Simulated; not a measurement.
A first try at a point defect in a supercell of InRh, space group Pm-3m, using the DFT code, driven from Python.

Input file `inrh.extxyz`:
```text
2
Lattice="3.196 0.0 0.0 0.0 3.196 0.0 0.0 0.0 3.196" Properties=species:S:1:pos:R:3 pbc="T T T"
In    1.59800000    1.59800000    1.59800000
Rh    0.00000000    0.00000000    0.00000000
```

The script, `run_defect.py`:
```python
import dft as az
import numpy as np

system = az.Crystal.from_extxyz('inrh.extxyz')
host = system.supercell(2)
defective = host.vacancy('In', at=(0.5, 0.5, 0.5))

def with_settings(structure):
    return (
        structure
        .functional('pbesol')
        .pseudopotentials('paw')
        .basis(18 * az.Ha)
        .kpoints(2, 2, 2)
        .occupations('Gaussian')
        .band_table()
    )


perfect = with_settings(host).run(threads=1).report
setup = (
    with_settings(defective)
    .relax(force_tolerance=0.03, max_steps=25)
)
outcome = setup.run(threads=1)
report = outcome.report

n_host, n_defect = len(perfect['lattice']['sites']), len(report['lattice']['sites'])
print(f'perfect cell: {n_host} atoms, F = {perfect["free_energy_ev"]:.4f} eV')
print(f'defect cell:  {n_defect} atoms, F = {report["free_energy_ev"]:.4f} eV')
print(f'difference {report["free_energy_ev"] - perfect["free_energy_ev"]:.4f} eV (no chemical potentials)')

for site in outcome.lattice.sites:
    print(f'{site.symbol:2s}', ' '.join(f'{v:8.4f}' for v in site.position_ang))

pull = np.linalg.norm(report['forces_ev_ang'], axis=1)
for atom in np.argsort(-pull)[:5]:
    print(f'force on {outcome.lattice.sites[atom].symbol}{atom}: {pull[atom]:.3f} eV/A')
```

```console
$ python run_defect.py
Traceback (most recent call last):
  File "run_defect.py", line 20, in <module>
    perfect = with_settings(host).run(threads=1).report
              ~~~~~~~~~~~~~^^^^^^
  File "run_defect.py", line 11, in with_settings
    .functional('pbesol')
     ^^^^^^^^^^
AttributeError: 'Crystal' object has no attribute 'functional'
```

What is wrong, and how is it mended?

The fault: settings are called on the crystal, without .calculation(). Mended:

```diff
--- before
+++ after
@@ -9,3 +9,3 @@
     return (
-        structure
+        structure.calculation()
         .functional('pbesol')
```

With that change:

```console
$ python run_defect.py
perfect cell: 16 atoms, F = -94919.7971 eV
defect cell:  15 atoms, F = -89391.9480 eV
difference 5527.8492 eV (no chemical potentials)
Rh  -0.0081  -0.0081  -0.0081
In   1.5980   1.5980   4.7940
Rh  -0.0081  -0.0081   3.2041
In   1.5980   4.7940   1.5980
Rh  -0.0081   3.2041  -0.0081
In   1.5980   4.7940   4.7940
Rh  -0.0081   3.2041   3.2041
In   4.7940   1.5980   1.5980
Rh   3.2041  -0.0081  -0.0081
In   4.7940   1.5980   4.7940
Rh   3.2041  -0.0081   3.2041
In   4.7940   4.7940   1.5980
Rh   3.2041   3.2041  -0.0081
In   4.7940   4.7940   4.7940
Rh   3.2041   3.2041   3.2041
force on Rh4: 0.001 eV/A
force on Rh6: 0.001 eV/A
force on Rh2: 0.001 eV/A
force on Rh8: 0.001 eV/A
force on Rh10: 0.001 eV/A
```

Reading the output:
- Total energies depend on the potentials; only differences at equal settings carry meaning. A total without «per atom» is that of the whole cell that was run.
- For a metal this mesh is far too coarse, so the numbers only illustrate the procedure.
- The difference holds no chemical potentials.
- Errors of mesh and smearing per atom add up over the supercell, so the energy can be off by tenths of an eV.
- The structure is a deposited one; some such entries were measured under pressure or heat, so a shift against it needn't be the functional's error alone.
- The supercell is small, so the defect meets its images and the energies aren't those of an isolated defect; a partly filled defect level may also lower its energy by spin or distortion. For a charged cell the difference holds no correction, alignment or term for the electrons' reservoir.
- The whole script took 42 s on 1 thread of Arm Neoverse V1 (shared host), peak memory 0.73 GiB.
